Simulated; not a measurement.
# ZnO: stress in a strained cell, part 2 of 2

ZnO is deformed so: equal xy, yz and zx engineering shear strains of -2 %. What stress and forces result, by LAPW, PAW and all-electron datasets made for the crystal?

DFT LDA; a database cell (COD). «Crystal datasets» are all-electron PAW datasets made for this crystal. Earlier steps stand in the parts before.

**5. All-electron PAW on datasets made for the crystal**

Contents of input.yaml:

```yaml
crystal:
  lattice:
    - [3.2493987239, -0.0324939872, -0.0324939872]
    - [-1.6528399803, 2.8303088355, -0.0118936248]
    - [-0.052038, -0.052038, 5.2038]
  atoms:
    - { symbol: Zn, position: [0.3333333333, 0.6666666667, 0.0] }
    - { symbol: Zn, position: [0.6666666667, 0.3333333333, 0.5] }
    - { symbol: O, position: [0.3333333333, 0.6666666667, 0.3821] }
    - { symbol: O, position: [0.6666666667, 0.3333333333, 0.8821] }
kpoints:
  mp_grid: { grid: [8, 8, 5] }
scf:
  occupations: { method: fermi_dirac, width: 0.01 }
hamiltonian:
  xc: lda
  pseudopotentials: { kind: all_electron, datasets: crystal }
output:
  forces: true
  stress: true
  eigenvalues: true
  efg: { contact_densities: true }
```

On the command line:

```bash
> dft run input.yaml --threads 1 --pin off --max-ram 4096MiB --backend cpu --events-out ev --progress --plain --runs-dir out
```

Output:

```text
hamiltonian.pseudopotentials.datasets: crystal makes datasets for this crystal and solves the spheres of its atoms anew in each pass: cutoff 480.0 eV, the density's 1920.0 eV; for an error of 0.50 meV an atom under PBE, 2.0 meV for the cell; an energy difference from a run of another recipe may be off by several times the error for the cell, under r2SCAN by more, where some 0.1 meV an atom stays at smaller errors; O in spheres of 0.889 Å, 6 of its electrons in bands; Zn in spheres of 1.048 Å, 12 of its electrons in bands, 8 on its site; only band paths and densities of states list, in semicore columns, the levels of the semicore shells that are solved separately: 3s of Zn, 3p of Zn
Engine: dft
Pseudopotentials: kind: all_electron
Pseudopotential: Zn, paw, valence charge 20, recommended cutoff 480 eV (normal), Koelling and Harmon's equation, gaussian nucleus
Pseudopotential: O, paw, valence charge 6, recommended cutoff 480 eV (normal), Koelling and Harmon's equation, gaussian nucleus
Functional definition: SPW92
  exchange = slater_x
  correlation = pw_c
Crystal: 4 atoms, lattice volume = 47.569 Å³
Basis set: ecut = 480 eV, 1121 PW (Γ)
Bands: 22, of which v1, the nominal top of the filled ones, is band 18 counted from 1 (17 counted from 0)
Symmetry: 1 space group operations
Space group: P1 (ITA 1), of the structure as read, at distance tolerance 3.6e-5 Å
k-points: 162 of 320 (time reversal used)
Non-local potential: Zn, projectors of the file, l = 0: 1, l = 1: 1, l = 2: 2
Non-local potential: O, projectors of the file, l = 0: 1, l = 1: 2
PAW form: soft (Blöchl's): semilocal exchange-correlation on the pseudo side does not see the compensation charge
PAW one-centre angular grid: Zn, 590 points (default); XC on its mesh's 1833 points in the sphere
PAW one-centre angular grid: O, 110 points (default); XC on its mesh's 1905 points in the sphere
Initial density: superposition of atomic densities (neutral atoms: chi_scale 0, normalization atom)
Initial wavefunctions: pseudopotential atomic-orbital guess
Functional: x = slater, c = lda
iter 1 solved again at ethr=2.75e-2 eV; its pass at ethr=1.00e-1 eV (dr2=9.89e0 eV) is discarded
SCF iter   1: F=—  HF=-101676.867938 eV  |F-HF|=—  |Δ(HF+E_count)|=         —  Δρ=1.40e-1  dr2=1.00e1  ethr=2.75e-2  ⟨swp⟩=2.0  Hψ=18314  notcnv=0
preconditioner: auto → Resta (q_TF=auto, 2.604 Å⁻¹)  ε∞=7.7  [insulator: Δε(μ)=1.479 eV  Ē_g=12.434 eV  σ=0.010 eV  W_gap=1.00  n_scr=22 (ndim 8)  ℏωp=32.3 eV  f_vac=0.000  D(μ)=0.00/eV (n_scr^D=0)  ε∞_Penn≈7.7]
iter 2 solved again at ethr=1.35e-3 eV; its pass at ethr=2.75e-2 eV (dr2=4.84e-1 eV) is discarded
SCF iter   2: F=—  HF=-101674.291007 eV  |F-HF|=—  |Δ(HF+E_count)|=    2.58e0  Δρ=4.47e-2  dr2=4.82e-1  ethr=1.35e-3  ⟨swp⟩=2.3  Hψ=15694  notcnv=0  defer=14
SCF iter   3: F=—  HF=-101674.140432 eV  |F-HF|=—  |Δ(HF+E_count)|=   1.51e-1  Δρ=2.43e-2  dr2=2.01e-1  ethr=1.34e-3  ⟨swp⟩=2.0  Hψ=7136  notcnv=0  defer=4
SCF iter   4: F=—  HF=-101674.105843 eV  |F-HF|=—  |Δ(HF+E_count)|=   3.46e-2  Δρ=1.24e-2  dr2=3.99e-2  ethr=5.57e-4  ⟨swp⟩=3.2  Hψ=11033  notcnv=0  defer=2
SCF iter   5: F=—  HF=-101674.078717 eV  |F-HF|=—  |Δ(HF+E_count)|=   2.71e-2  Δρ=2.99e-3  dr2=3.26e-3  ethr=1.11e-4  ⟨swp⟩=3.0  Hψ=10134  notcnv=0  defer=2
SCF iter   6: F=—  HF=-101674.080630 eV  |F-HF|=—  |Δ(HF+E_count)|=   1.91e-3  Δρ=6.00e-4  dr2=1.98e-4  ethr=9.05e-6  ⟨swp⟩=2.2  Hψ=8779  notcnv=0  defer=5
SCF iter   7: F=—  HF=-101674.080655 eV  |F-HF|=—  |Δ(HF+E_count)|=   2.51e-5  Δρ=2.93e-4  dr2=3.73e-5  ethr=5.51e-7  ⟨swp⟩=2.0  Hψ=6506  notcnv=0  defer=4
SCF iter   8: F=—  HF=-101674.080667 eV  |F-HF|=—  |Δ(HF+E_count)|=   1.26e-5  Δρ=6.86e-5  dr2=1.69e-6  ethr=1.04e-7  ⟨swp⟩=3.0  Hψ=7172  notcnv=0  defer=3
SCF iter   9: F=—  HF=-101674.080667 eV  |F-HF|=—  |Δ(HF+E_count)|=   7.83e-8  Δρ=2.12e-5  dr2=1.62e-7  ethr=4.70e-9  ⟨swp⟩=3.0  Hψ=9056  notcnv=0  defer=1
SCF iter  10: F=—  HF=-101674.080667 eV  |F-HF|=—  |Δ(HF+E_count)|=   7.65e-9  Δρ=1.74e-5  dr2=9.76e-8  ethr=4.50e-10  ⟨swp⟩=3.0  Hψ=9095  notcnv=0  defer=1
SCF iter  11: F=-101674.080667 eV  HF=-101674.080667 eV  |F-HF|=7.71e-10  |Δ(HF+E_count)|=   5.84e-8  Δρ=3.60e-6  dr2=5.56e-9  ethr=2.71e-10  ⟨swp⟩=3.0  Hψ=9049  notcnv=0  defer=1
SCF 1 converged in 11 iterations: F = -101674.080670 eV  dr2 = 5.56e-9
  Residual-converged pass: ⟨swp⟩=2.0  Hψ=6362  notcnv=0  max |occ|·‖R‖ = 6.1e-6 eV (tolerance 6.7e-6 eV)  dr2=5.53e-9  dr2_onsite=1.38e-9  max |Δocc| = 4.7e-21
SCF converged after 11 iterations
Free energy (F): -101674.080670 eV
Harris-Foulkes:  -101674.080670 eV  (|F-HF|=7.71e-10)
Internal energy: -101674.080670 eV  (E = F + TS)
E sigma→0 (E₀):  -101674.080670 eV
Past the cutoff: the bands carry plane waves up to 1.75 times it, of which those up to 1.5 times it add -0.000132 eV an atom, each by itself; the spheres take 0.000265 eV an atom off the energy for waves past 1.75 times it
By the cutoff:   a pressure is off by up to 0.009 GPa (1.2 times the spheres' own share and the shells' term, over an atom's volume, and 0.004 GPa: a bound that held against runs at twice the plane waves)
Past the cutoffs: a stress includes 0.0020 GPa for waves and charges beyond them, in addition to the slope of what the spheres take
In the spheres:  the bands' charges fall short by 7.4e-7 e at most (sound up to 1e-3), those of shells solved beside the bands by 8.0e-8 e (sound up to 5e-4)
Fermi energy:    9.024542 eV
--- Per-component energies (eV) ---
  The terms above E_closure are by the made datasets' own strengths, without shells solved beside the bands.
--- Forces (eV/Å), atoms counted from 1 ---
  atom   1  Zn     0.20337708     0.08221379     0.04990824
  atom   2  Zn    -0.04632446     0.07382470     0.04075382
  atom   3  O      0.06709739    -0.07369883    -0.03922502
  atom   4  O     -0.22414951    -0.08233936    -0.05143396
  max |Σ_I F_I| component: 3.08e-6 eV/Å
--- Stress (GPa, compression-positive) ---
       -7.126730       1.739517       1.121926
        1.739517      -7.162135       1.119522
        1.121926       1.119522      -6.568900
  P = ⅓ Tr σ = -6.9526 GPa (-69.526 kbar)
  It holds what live shells' own plane waves past their cutoff add
--- PAW observables at the nuclei: V_zz in 10²¹ V/m², potentials from the cell's mean, atoms counted from 1 ---
  atom   1  Zn V_zz =    -1.259086   η = 0.4401   by run symmetry: allowed
            electrostatic potential = -3941.120948 V   contact ρ = 165797.286173 e/Å³
  atom   2  Zn V_zz =    +0.991897   η = 0.6274   by run symmetry: allowed
            electrostatic potential = -3941.120104 V   contact ρ = 165797.256616 e/Å³
  atom   3  O  V_zz =    -0.674178   η = 0.3283   by run symmetry: allowed
            electrostatic potential = -621.238242 V   contact ρ = 2125.165326 e/Å³
  atom   4  O  V_zz =    -0.517425   η = 0.4068   by run symmetry: allowed
            electrostatic potential = -621.238149 V   contact ρ = 2125.162414 e/Å³
--- Band table (eV; the first three rows and the last of 162) ---
  k-point 0: bands = ["-9.1652", "-8.3890", "2.8350", "2.8429", "2.9258", "2.9729", "3.0186", "3.0356", "4.0054", "4.0143", "4.2240", "4.2264", "4.5280", "7.8127", "7.8690", "8.5265", "8.6019", "8.6731", "9.3760", "13.7020"]
  k-point 1: bands = ["-9.0950", "-8.4672", "2.8021", "2.8368", "2.8467", "2.8721", "2.9919", "3.0105", "4.0340", "4.0414", "4.2123", "4.2143", "4.9720", "7.8136", "7.8900", "7.9465", "8.5284", "8.5878", "10.2207", "13.3940"]
  k-point 2: bands = ["-8.9075", "-8.6678", "2.6614", "2.7092", "2.8709", "2.8848", "2.9367", "2.9543", "4.1010", "4.1055", "4.1721", "4.1745", "5.8734", "6.8541", "8.0882", "8.1460", "8.3346", "8.3929", "11.4332", "12.5680"]
  k-point 161: bands = ["-8.3605", "-8.2810", "2.4397", "2.4633", "3.2472", "3.3670", "3.4378", "3.4534", "4.1904", "4.2158", "4.2546", "4.3221", "4.7631", "4.8275", "6.8997", "6.9945", "7.3602", "7.4840", "14.0458", "14.5578"]
```

It took 52 s on 1 thread of Intel Xeon 6975P-C (Granite Rapids), shared host; peak memory 1.6 GiB.

Read from it: pressure -6.95 GPa; gap on the k mesh 0.70 eV; largest force 0.244 eV/Å; Vzz Zn1 -1.26 (η = 0.44), Zn2 0.99 (η = 0.63), O3 -0.67 (η = 0.33), O4 -0.52 (η = 0.41) (10²¹ V/m²).

**6. Stress and forces compared**

Stress (GPa, compression positive):

```csv
method,xx,yy,zz,yz,xz,xy
LAPW,-7.13,-7.16,-6.57,1.12,1.12,1.74
PAW,-7.16,-7.19,-6.57,1.12,1.12,1.73
crystal datasets,-7.13,-7.16,-6.57,1.12,1.12,1.74
```

Forces (eV/Å):

```csv
atom,LAPW x,LAPW y,LAPW z,PAW x,PAW y,PAW z,crystal datasets x,crystal datasets y,crystal datasets z
Zn1,0.203,0.082,0.050,0.201,0.081,0.049,0.203,0.082,0.050
Zn2,-0.046,0.074,0.041,-0.046,0.073,0.040,-0.046,0.074,0.041
O3,0.067,-0.074,-0.039,0.067,-0.073,-0.038,0.067,-0.074,-0.039
O4,-0.224,-0.082,-0.051,-0.222,-0.081,-0.050,-0.224,-0.082,-0.051
```

| method | pressure (GPa) | gap on the k mesh (eV) | largest force (eV/Å) | Vzz Zn1 (10²¹ V/m²) | Vzz Zn2 (10²¹ V/m²) | Vzz O3 (10²¹ V/m²) | SCF cycles, by the record's count |
| --- | --- | --- | --- | --- | --- | --- | --- |
| LAPW | -6.95 | 0.70 | 0.244 | – | – | – | 10 |
| PAW | -6.97 | 0.69 | 0.241 | -1.28 | 1.02 | -0.69 | 7 |
| crystal datasets | -6.95 | 0.70 | 0.244 | -1.26 | 0.99 | -0.67 | 11 |

**7. Summary of results**

This closing draws on all 2 parts.

| quantity | value |
| --- | --- |
| pressure | LAPW -6.95, PAW -6.97, crystal datasets -6.95 GPa |
| largest shear or deviatoric stress (LAPW) | 1.74 GPa |

In words: The largest part of the stress beyond the pressure is 1.74 GPa in size, in the xy component; the atoms are carried along and not relaxed. No run of the undeformed cell stands beside it, so pressure and stress hold what the given cell had before the change, as far as its symmetry allows. PAW: stress within 0.04 GPa of LAPW, forces within 3 meV/Å. Crystal datasets: stress within 0.01 GPa of LAPW, forces within 1 meV/Å.
